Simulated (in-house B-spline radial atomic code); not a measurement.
**Cm¹³⁺: binding energies from hole states**

How tightly is each shell of Cm¹³⁺ bound, and how much do the other electrons relax when one leaves?

The numbers are computed with in-house B-spline radial atomic code version 1 (Dirac-Hartree-Fock, average of configuration, Fermi nucleus, basis-set limit), except any that are marked as measured or tabulated.

**1. Starting point**

```
element       : curium (Z = 96)
charge        : +13
electrons     : 83
configuration : [Xe] 4f14 5d10 5f1 6s2 6p2
Hamiltonian   : Dirac-Coulomb
nucleus       : Fermi, rms radius 5.815 fm
```

Outer shells as boxes (Hund's rule):

[Xe] 4f14 5d10 5f1 6s2 6p2
```
[Xe] core
4f [↑↓][↑↓][↑↓][↑↓][↑↓][↑↓][↑↓]
5d [↑↓][↑↓][↑↓][↑↓][↑↓]
5f [↑ ][  ][  ][  ][  ][  ][  ]
6s [↑↓]
6p [↑ ][↑ ][  ]
```

The boxes draw the filling by Hund's rule, which heavy ions in jj coupling don't follow; these runs average over all states of the configuration.

The run's settings:

```ini
Z = 96
electrons = 83.0
configuration = [Xe] 4f14 5d10 5f1 6s2 6p2
hamiltonian = dirac
method = hf
spin_polarised = False
nucleus = fermi
rms_radius = 5.815319278795736
mass_number = 247
atomic_mass = 247.070352678
speed_of_light = 137.035999084
```

From the earlier run of the reference: total energy -31280.063371 hartree. Levels, eight at most:

| orbital | occupation | energy (eV) | <r> (bohr) |
| --- | --- | --- | --- |
| 5p3/2 | 4 | -480.26 | 0.7023 |
| 5d3/2 | 4 | -362.02 | 0.7597 |
| 5d5/2 | 6 | -349.82 | 0.7826 |
| 6s1/2 | 2 | -256.95 | 1.191 |
| 6p1/2 | 0.666667 | -230.37 | 1.258 |
| 5f5/2 | 0.428571 | -223.96 | 0.9337 |
| 5f7/2 | 0.571429 | -222.01 | 0.9452 |
| 6p3/2 | 1.33333 | -209.21 | 1.375 |

**2. The 1s hole**

The settings differ from step 1 so:

```diff
@@ -1,4 +1,4 @@
 Z = 96
-electrons = 83.0
-configuration = [Xe] 4f14 5d10 5f1 6s2 6p2
+electrons = 82.0
+configuration = 1s1 2s2 2p6 3s2 3p6 3d10 4s2 4p6 4d10 4f14 5s2 5p6 5d10 5f1 6s2 6p2
 hamiltonian = dirac
```

From the run's result record (rounded, not every field):

```text
status: converged
scf [iteration, energy, orbital gradient]:
  - [1, -26488.1654393, 2.31]
  - [2, -26520.2197615, 0.717]
  - [3, -26526.6171768, 0.209]
  - [4, -26527.0735066, 0.0676]
  - [5, -26527.1100099, 0.0213]
  - [6, -26527.1165678, 0.00261]
  - [7, -26527.11661, 0.00026]
  - [8, -26527.1166103, 1.47e-05]
  - [9, -26527.1166103, 9.42e-07]
energy [hartree]: {"total": -26527.1166103, "kinetic": 32547.8917039, "nuclear": -69010.3870666, "coulomb": 10350.9030785, "exact_exchange": -415.524325945}
breit [hartree]: {"gaunt": 26.45406, "retardation": -3.504367, "frequency_dependence": -0.6834293}
qed [hartree]: {"self_energy": 25.93325, "uehling": -6.68847, "wichmann_kroll": 0.3728108}
recoil [hartree]: 0.03531494
total_with_corrections [hartree]: -26485.1974447
orbitals [hartree, bohr; first row names the columns]:
  - ["name", "occ", "eps", "<r>"]
  - ["1s1/2", 1.0, -4824.59, 0.012785]
  - ["2s1/2", 2.0, -935.98248, 0.05242]
  - ["2p1/2", 2.0, -909.66503, 0.042022]
  - ["2p3/2", 4.0, -728.60314, 0.052799]
  - ["3s1/2", 2.0, -251.25234, 0.13644]
  - ["3p1/2", 2.0, -237.76225, 0.12747]
  - ["3p3/2", 4.0, -195.07449, 0.14668]
  - ["3d3/2", 4.0, -172.20393, 0.12613]
  - ["3d5/2", 6.0, -163.74493, 0.13179]
  - ["4s1/2", 2.0, -74.926661, 0.29463]
  - ["4p1/2", 2.0, -68.437848, 0.29139]
  - ["4p3/2", 4.0, -56.84983, 0.32728]
  - ["4d3/2", 4.0, -46.054384, 0.32168]
  - ["4d5/2", 6.0, -43.91626, 0.3324]
  - ["4f5/2", 6.0, -29.569073, 0.31724]
  - ["4f7/2", 8.0, -28.994007, 0.32239]
  - ["5s1/2", 2.0, -24.870807, 0.60135]
  - ["5p1/2", 2.0, -22.059345, 0.61886]
  - ["5p3/2", 4.0, -19.056655, 0.68755]
  - ["5d3/2", 4.0, -14.590348, 0.73975]
  - ["5d5/2", 6.0, -14.103395, 0.76216]
  - ["5f5/2", 0.42857, -9.2842892, 0.89561]
  - ["5f7/2", 0.57143, -9.2017772, 0.90669]
  - ["6s1/2", 2.0, -10.359966, 1.1587]
  - ["6p1/2", 0.66667, -9.36471, 1.2167]
  - ["6p3/2", 1.3333, -8.5117672, 1.3301]
sum_r [bohr^k]: {"-1": 718.9853, "1": 31.59392, "2": 21.96009}
energy_minus_base [hartree]: 4752.94676
energy_minus_base_with_corrections [hartree]: 4721.4884
```

It took 2.3 s on 1 thread, shared host.

energy_minus_base is the energy less that of the reference run.

**3. The 2s hole**

The settings differ from step 2 so:

```diff
@@ -2,3 +2,3 @@
 electrons = 82.0
-configuration = 1s1 2s2 2p6 3s2 3p6 3d10 4s2 4p6 4d10 4f14 5s2 5p6 5d10 5f1 6s2 6p2
+configuration = 1s2 2s1 2p6 3s2 3p6 3d10 4s2 4p6 4d10 4f14 5s2 5p6 5d10 5f1 6s2 6p2
 hamiltonian = dirac
```

Results of the run:

```text
status: converged
scf [iteration, energy, orbital gradient]:
  - [1, -30326.4769186, 2.3]
  - [2, -30358.3388346, 0.707]
  - [3, -30364.3970119, 0.208]
  - [4, -30364.8366266, 0.0679]
  - [5, -30364.8731823, 0.0208]
  - [6, -30364.8794135, 0.0033]
  - [7, -30364.879469, 0.000263]
  - [8, -30364.8794692, 1.65e-05]
  - [9, -30364.8794692, 8.77e-07]
energy [hartree]: {"total": -30364.8794692, "kinetic": 37718.8854643, "nuclear": -78136.4462979, "coulomb": 10517.2688063, "exact_exchange": -464.587442026}
breit [hartree]: {"gaunt": 46.32284, "retardation": -4.887079, "frequency_dependence": -1.283205}
qed [hartree]: {"self_energy": 38.36423, "uehling": -10.21677, "wichmann_kroll": 0.5719684}
recoil [hartree]: 0.03700847
total_with_corrections [hartree]: -30295.9704775
orbitals [hartree, bohr; first row names the columns]:
  - ["name", "occ", "eps", "<r>"]
  - ["1s1/2", 2.0, -4775.2431, 0.012807]
  - ["2s1/2", 1.0, -930.28216, 0.052855]
  - ["2p1/2", 2.0, -898.08319, 0.042426]
  - ["2p3/2", 4.0, -722.0506, 0.053131]
  - ["3s1/2", 2.0, -249.76131, 0.13692]
  - ["3p1/2", 2.0, -235.89725, 0.12821]
  - ["3p3/2", 4.0, -194.08393, 0.14722]
  - ["3d3/2", 4.0, -171.98322, 0.12641]
  - ["3d5/2", 6.0, -163.62446, 0.13201]
  - ["4s1/2", 2.0, -74.567926, 0.29559]
  - ["4p1/2", 2.0, -67.986967, 0.29271]
  - ["4p3/2", 4.0, -56.620145, 0.32825]
  - ["4d3/2", 4.0, -46.018332, 0.32207]
  - ["4d5/2", 6.0, -43.90648, 0.33267]
  - ["4f5/2", 6.0, -29.661274, 0.31684]
  - ["4f7/2", 8.0, -29.084178, 0.32199]
  - ["5s1/2", 2.0, -24.78418, 0.60304]
  - ["5p1/2", 2.0, -21.953774, 0.62125]
  - ["5p3/2", 4.0, -19.005868, 0.68916]
  - ["5d3/2", 4.0, -14.58954, 0.74018]
  - ["5d5/2", 6.0, -14.107939, 0.76233]
  - ["5f5/2", 0.42857, -9.3059014, 0.89386]
  - ["5f7/2", 0.57143, -9.2226493, 0.90494]
  - ["6s1/2", 2.0, -10.334767, 1.1614]
  - ["6p1/2", 0.66667, -9.334469, 1.2206]
  - ["6p3/2", 1.3333, -8.4965852, 1.3326]
sum_r [bohr^k]: {"-1": 814.1138, "1": 31.59689, "2": 22.01518}
energy_minus_base [hartree]: 915.183902
energy_minus_base_with_corrections [hartree]: 910.715367
```

Run time: 2.3 s. Hardware: 1 thread, shared host.

**4. The 2p1/2 hole**

In configurations, a minus sign after the shell means j = l − 1/2 and a plus sign j = l + 1/2; the count of electrons follows.

The settings differ from step 3 so:

```diff
@@ -2,3 +2,3 @@
 electrons = 82.0
-configuration = 1s2 2s1 2p6 3s2 3p6 3d10 4s2 4p6 4d10 4f14 5s2 5p6 5d10 5f1 6s2 6p2
+configuration = 1s2 2s2 2p-1 2p+4 3s2 3p6 3d10 4s2 4p6 4d10 4f14 5s2 5p6 5d10 5f1 6s2 6p2
 hamiltonian = dirac
```

Results of the run:

```text
status: converged
scf [iteration, energy, orbital gradient]:
  - [1, -30358.8013822, 2.3]
  - [2, -30390.5723787, 0.709]
  - [3, -30396.7152862, 0.208]
  - [4, -30397.1590143, 0.0678]
  - [5, -30397.195535, 0.0209]
  - [6, -30397.2018509, 0.00302]
  - [7, -30397.2019003, 0.000265]
  - [8, -30397.2019006, 1.75e-05]
  - [9, -30397.2019006, 9.86e-07]
  - [10, -30397.2019006, 4.07e-08]
energy [hartree]: {"total": -30397.2019006, "kinetic": 37771.5074309, "nuclear": -78192.9899496, "coulomb": 10489.9703894, "exact_exchange": -465.689771195}
breit [hartree]: {"gaunt": 44.40255, "retardation": -4.697229, "frequency_dependence": -1.259571}
qed [hartree]: {"self_energy": 40.60661, "uehling": -10.80782, "wichmann_kroll": 0.6013822}
recoil [hartree]: 0.0406056
total_with_corrections [hartree]: -30328.3153792
orbitals [hartree, bohr; first row names the columns]:
  - ["name", "occ", "eps", "<r>"]
  - ["1s1/2", 2.0, -4780.9463, 0.012796]
  - ["2s1/2", 2.0, -930.18029, 0.052675]
  - ["2p1/2", 1.0, -902.1233, 0.042559]
  - ["2p3/2", 4.0, -724.58627, 0.053041]
  - ["3s1/2", 2.0, -250.26667, 0.13683]
  - ["3p1/2", 2.0, -235.81512, 0.12807]
  - ["3p3/2", 4.0, -194.3867, 0.14707]
  - ["3d3/2", 4.0, -171.91969, 0.12642]
  - ["3d5/2", 6.0, -163.7758, 0.13187]
  - ["4s1/2", 2.0, -74.683741, 0.29531]
  - ["4p1/2", 2.0, -67.971258, 0.29269]
  - ["4p3/2", 4.0, -56.690054, 0.32797]
  - ["4d3/2", 4.0, -45.999388, 0.3221]
  - ["4d5/2", 6.0, -43.938346, 0.33246]
  - ["4f5/2", 6.0, -29.638606, 0.31694]
  - ["4f7/2", 8.0, -29.063529, 0.32207]
  - ["5s1/2", 2.0, -24.812142, 0.60252]
  - ["5p1/2", 2.0, -21.947898, 0.6213]
  - ["5p3/2", 4.0, -19.021809, 0.68867]
  - ["5d3/2", 4.0, -14.583472, 0.74034]
  - ["5d5/2", 6.0, -14.113489, 0.76199]
  - ["5f5/2", 0.42857, -9.3006519, 0.8943]
  - ["5f7/2", 0.57143, -9.2176816, 0.90532]
  - ["6s1/2", 2.0, -10.342818, 1.1605]
  - ["6p1/2", 0.66667, -9.333259, 1.2207]
  - ["6p3/2", 1.3333, -8.5011307, 1.3319]
sum_r [bohr^k]: {"-1": 814.7158, "1": 31.59669, "2": 22.00176}
energy_minus_base [hartree]: 882.861471
energy_minus_base_with_corrections [hartree]: 878.370465
```

Wall time 2.4 s (1 thread, shared host).

**5. The 2p3/2 hole**

The run's settings:

```ini
Z = 96
electrons = 82.0
configuration = 1s2 2s2 2p-2 2p+3 3s2 3p6 3d10 4s2 4p6 4d10 4f14 5s2 5p6 5d10 5f1 6s2 6p2
hamiltonian = dirac
method = hf
spin_polarised = False
nucleus = fermi
rms_radius = 5.815319278795736
mass_number = 247
atomic_mass = 247.070352678
speed_of_light = 137.035999084
```

Results of the run:

```text
status: converged
scf [iteration, energy, orbital gradient]:
  - [1, -30532.9220329, 2.3]
  - [2, -30564.7455851, 0.707]
  - [3, -30570.7985366, 0.208]
  - [4, -30571.237768, 0.0679]
  - [5, -30571.2742938, 0.0208]
  - [6, -30571.2805196, 0.00331]
  - [7, -30571.2805742, 0.000262]
  - [8, -30571.2805745, 1.75e-05]
  - [9, -30571.2805745, 9e-07]
energy [hartree]: {"total": -30571.2805745, "kinetic": 38454.1497223, "nuclear": -79077.0461335, "coulomb": 10521.3019598, "exact_exchange": -469.686123158}
breit [hartree]: {"gaunt": 46.20984, "retardation": -4.691671, "frequency_dependence": -0.9851024}
qed [hartree]: {"self_energy": 40.64778, "uehling": -10.92369, "wichmann_kroll": 0.6090695}
recoil [hartree]: 0.039486
total_with_corrections [hartree]: -30500.3748706
orbitals [hartree, bohr; first row names the columns]:
  - ["name", "occ", "eps", "<r>"]
  - ["1s1/2", 2.0, -4774.2972, 0.012802]
  - ["2s1/2", 2.0, -928.47504, 0.052729]
  - ["2p1/2", 2.0, -898.90459, 0.042436]
  - ["2p3/2", 3.0, -723.21428, 0.053329]
  - ["3s1/2", 2.0, -249.99689, 0.13694]
  - ["3p1/2", 2.0, -235.91898, 0.1282]
  - ["3p3/2", 4.0, -193.96999, 0.14712]
  - ["3d3/2", 4.0, -172.04063, 0.12638]
  - ["3d5/2", 6.0, -163.51318, 0.13207]
  - ["4s1/2", 2.0, -74.621474, 0.29549]
  - ["4p1/2", 2.0, -67.992764, 0.2927]
  - ["4p3/2", 4.0, -56.595648, 0.32832]
  - ["4d3/2", 4.0, -46.034487, 0.322]
  - ["4d5/2", 6.0, -43.88518, 0.33277]
  - ["4f5/2", 6.0, -29.664257, 0.31683]
  - ["4f7/2", 8.0, -29.085508, 0.32199]
  - ["5s1/2", 2.0, -24.797945, 0.60282]
  - ["5p1/2", 2.0, -21.955433, 0.62122]
  - ["5p3/2", 4.0, -18.999777, 0.68932]
  - ["5d3/2", 4.0, -14.593333, 0.74003]
  - ["5d5/2", 6.0, -14.103328, 0.76254]
  - ["5f5/2", 0.42857, -9.3063635, 0.89381]
  - ["5f7/2", 0.57143, -9.2228856, 0.90493]
  - ["6s1/2", 2.0, -10.338933, 1.1609]
  - ["6p1/2", 0.66667, -9.3347818, 1.2206]
  - ["6p3/2", 1.3333, -8.4947339, 1.3329]
sum_r [bohr^k]: {"-1": 823.9263, "1": 31.59743, "2": 22.01573}
energy_minus_base [hartree]: 708.782797
energy_minus_base_with_corrections [hartree]: 706.310974
```

Wall time 2.2 s (1 thread, shared host).

[end of part 1 of 2]
